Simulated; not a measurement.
# The first electron to leave Rf³⁰⁺

Rf³⁰⁺ stands in [Xe] 4f14 5d(3/2: 4, 5/2: 2). From which sub-shell is an electron easiest to take? Each removal is a run of its own. The parent's configuration is the lowest that an earlier search found at this level.

Method: Dirac Kohn-Sham, relativistic LDA (MacDonald-Vosko exchange, VWN5 correlation), spin-unpolarised, spherical densities, finite nucleus. Code: a radial shooting solver on a logarithmic mesh, Libxc functionals.

3 further runs of the same task are left out: 3 set aside as unsound or not needed.

### Step 1. The system

```
element            : rutherfordium (Z = 104)
charge             : +30
electrons          : 74
configuration      : [Xe] 4f14 5d(3/2: 4, 5/2: 2)
nuclear rms radius : 5.9532 fm
```

In the logs a row gives level, spin channel, occupation and eigenvalue; Etot, Ekin, Encl (electron-nucleus), Eh (Hartree) and Exc are energies, all in hartree; err is the last residual, it the number of iterations.

A shell typed twice in an input gives the lower j, then the higher j.

### Step 2. The parent, Rf³⁰⁺

From an earlier run at this level the parent has E = -38210.820048 hartree and these outer levels (eV):

| level | occupation | energy (eV) |
| --- | --- | --- |
| 4d5/2 | 6 | -1955.1 |
| 4f5/2 | 6 | -1538.1 |
| 4f7/2 | 8 | -1514.1 |
| 5s1/2 | 2 | -1312.6 |
| 5p1/2 | 2 | -1223.4 |
| 5p3/2 | 4 | -1078.5 |
| 5d3/2 | 4 | -942.52 |
| 5d5/2 | 2 | -917.79 |

### Step 3. Remove 5d5/2: [Xe] 4f14 5d(3/2: 4, 5/2: 1)

The run's settings:

```text
Z 104
configuration [Xe] 4f14 5d4 5d1
relativity Dirac
functional lda_x_rel,vwn5
spin unpolarised
j_filling energy
nucleus finite rms 5.9532 fm
c 137.035999084
```

What it wrote:

```text
1s1/2   1   2.0000       -5758.55915856
2s1/2   1   2.0000       -1157.67238162
2p1/2   1   2.0000       -1124.39299654
2p3/2   1   4.0000        -864.91173281
3s1/2   1   2.0000        -328.25052361
3p1/2   1   2.0000        -312.59044807
3p3/2   1   4.0000        -250.70496223
3d3/2   1   4.0000        -226.32733700
3d5/2   1   6.0000        -214.73230393
4s1/2   1   2.0000        -112.92725211
4p1/2   1   2.0000        -105.50756052
4p3/2   1   4.0000         -88.15120006
4d3/2   1   4.0000         -76.52875041
4d5/2   1   6.0000         -73.47624650
4f5/2   1   6.0000         -58.16307809
4f7/2   1   8.0000         -57.27636825
5s1/2   1   2.0000         -49.70525837
5p1/2   1   2.0000         -46.42077056
5p3/2   1   4.0000         -41.03245514
5d3/2   1   4.0000         -36.01438952
5d5/2   1   1.0000         -35.08857396
Etot -38176.412816035496
Ekin 50476.09787525634
Encl -99596.60724968715
Eh 11382.21212660785
Exc -438.1155682125351
err 1.3635676761949746e-10
it 15
```

E − E(parent) = 936.27 eV.

### Step 4. Remove 5d3/2: [Xe] 4f14 5d(3/2: 3, 5/2: 2)

Changes since step 3:

```diff
@@ -1,3 +1,3 @@
 Z 104
-configuration [Xe] 4f14 5d4 5d1
+configuration [Xe] 4f14 5d3 5d2
 relativity Dirac
```

What it wrote:

```text
1s1/2   1   2.0000       -5758.61949196
2s1/2   1   2.0000       -1157.72333592
2p1/2   1   2.0000       -1124.44738021
2p3/2   1   4.0000        -864.96234292
3s1/2   1   2.0000        -328.28930123
3p1/2   1   2.0000        -312.62978508
3p3/2   1   4.0000        -250.74332729
3d3/2   1   4.0000        -226.36605299
3d5/2   1   6.0000        -214.77047940
4s1/2   1   2.0000        -112.96042967
4p1/2   1   2.0000        -105.54095330
4p3/2   1   4.0000         -88.18341390
4d3/2   1   4.0000         -76.56113850
4d5/2   1   6.0000         -73.50821742
4f5/2   1   6.0000         -58.19529832
4f7/2   1   8.0000         -57.30842456
5s1/2   1   2.0000         -49.72774702
5p1/2   1   2.0000         -46.44288213
5p3/2   1   4.0000         -41.05115292
5d3/2   1   3.0000         -36.03226958
5d5/2   1   2.0000         -35.10566070
Etot -38175.48660390922
Ekin 50473.26263010918
Encl -99590.37983862322
Eh 11379.681280882927
Exc -438.05067627810564
err 1.3752595950702487e-10
it 15
```

E − E(parent) = 961.47 eV.

### Step 5. Remove 5p3/2: [Kr] 4d10 4f14 5s2 5p(1/2: 2, 3/2: 3) 5d(3/2: 4, 5/2: 2)

Changes since step 4:

```diff
@@ -1,3 +1,3 @@
 Z 104
-configuration [Xe] 4f14 5d3 5d2
+configuration [Kr] 4d10 4f14 5s2 5p2 5p3 5d4 5d2
 relativity Dirac
```

What it wrote:

```text
1s1/2   1   2.0000       -5758.73420499
2s1/2   1   2.0000       -1157.75501594
2p1/2   1   2.0000       -1124.49719747
2p3/2   1   4.0000        -864.99359568
3s1/2   1   2.0000        -328.32258630
3p1/2   1   2.0000        -312.66391485
3p3/2   1   4.0000        -250.77757518
3d3/2   1   4.0000        -226.39257015
3d5/2   1   6.0000        -214.79776318
4s1/2   1   2.0000        -112.99818419
4p1/2   1   2.0000        -105.57875921
4p3/2   1   4.0000         -88.22129677
4d3/2   1   4.0000         -76.59709360
4d5/2   1   6.0000         -73.54417272
4f5/2   1   6.0000         -58.23168860
4f7/2   1   8.0000         -57.34486861
5s1/2   1   2.0000         -49.75492006
5p1/2   1   2.0000         -46.46960834
5p3/2   1   3.0000         -41.07414279
5d3/2   1   4.0000         -36.05374668
5d5/2   1   2.0000         -35.12631990
Etot -38170.46696433568
Ekin 50467.73301803232
Encl -99577.3613322387
Eh 11377.134616354679
Exc -437.9732664839862
err 1.4278777257867791e-10
it 15
```

E − E(parent) = 1098.1 eV.

### Step 6. Remove 5p1/2: [Kr] 4d10 4f14 5s2 5p(1/2: 1, 3/2: 4) 5d(3/2: 4, 5/2: 2)

Changes since step 5:

```diff
@@ -1,3 +1,3 @@
 Z 104
-configuration [Kr] 4d10 4f14 5s2 5p2 5p3 5d4 5d2
+configuration [Kr] 4d10 4f14 5s2 5p1 5p4 5d4 5d2
 relativity Dirac
```

What it wrote:

```text
1s1/2   1   2.0000       -5759.02433765
2s1/2   1   2.0000       -1157.95112692
2p1/2   1   2.0000       -1124.70143471
2p3/2   1   4.0000        -865.18290650
3s1/2   1   2.0000        -328.49178903
3p1/2   1   2.0000        -312.83595654
3p3/2   1   4.0000        -250.94362455
3d3/2   1   4.0000        -226.56073608
3d5/2   1   6.0000        -214.96468661
4s1/2   1   2.0000        -113.14565306
4p1/2   1   2.0000        -105.72713803
4p3/2   1   4.0000         -88.36277968
4d3/2   1   4.0000         -76.73926023
4d5/2   1   6.0000         -73.68436528
4f5/2   1   6.0000         -58.37425768
4f7/2   1   8.0000         -57.48657900
5s1/2   1   2.0000         -49.84225284
5p1/2   1   1.0000         -46.55517925
5p3/2   1   4.0000         -41.14377743
5d3/2   1   4.0000         -36.11966009
5d5/2   1   2.0000         -35.18882113
Etot -38165.06352970483
Ekin 50445.40434029911
Encl -99539.15179418917
Eh 11366.424061303436
Exc -437.74013711820606
err 1.3887464253650308e-10
it 15
```

E − E(parent) = 1245.1 eV.

### Step 7. What came out

| case | final configuration | Δ-SCF (eV) | −ε of the level emptied (eV) |
| --- | --- | --- | --- |
| remove 5d5/2 | [Xe] 4f14 5d(3/2: 4, 5/2: 1) | 936.27 | 917.79 |
| remove 5d3/2 | [Xe] 4f14 5d(3/2: 3, 5/2: 2) | 961.47 | 942.52 |
| remove 5p3/2 | [Kr] 4d10 4f14 5s2 5p(1/2: 2, 3/2: 3) 5d(3/2: 4, 5/2: 2) | 1098.1 | 1078.5 |
| remove 5p1/2 | [Kr] 4d10 4f14 5s2 5p(1/2: 1, 3/2: 4) 5d(3/2: 4, 5/2: 2) | 1245.1 | 1223.4 |

What this shows: Removal from 5d5/2 costs least (936.27 eV), ahead of 5d3/2 (961.47 eV). 5d5/2 is also the highest occupied level of the parent. NIST lists 936 eV (theoretical), between the same two configurations. Spin polarisation and multiplet splitting are left out, so open shells lie too high by an amount that depends on their filling.

Cost: 5 timed runs behind this needed 0.31 s of wall time each, on one thread (processor not recorded).
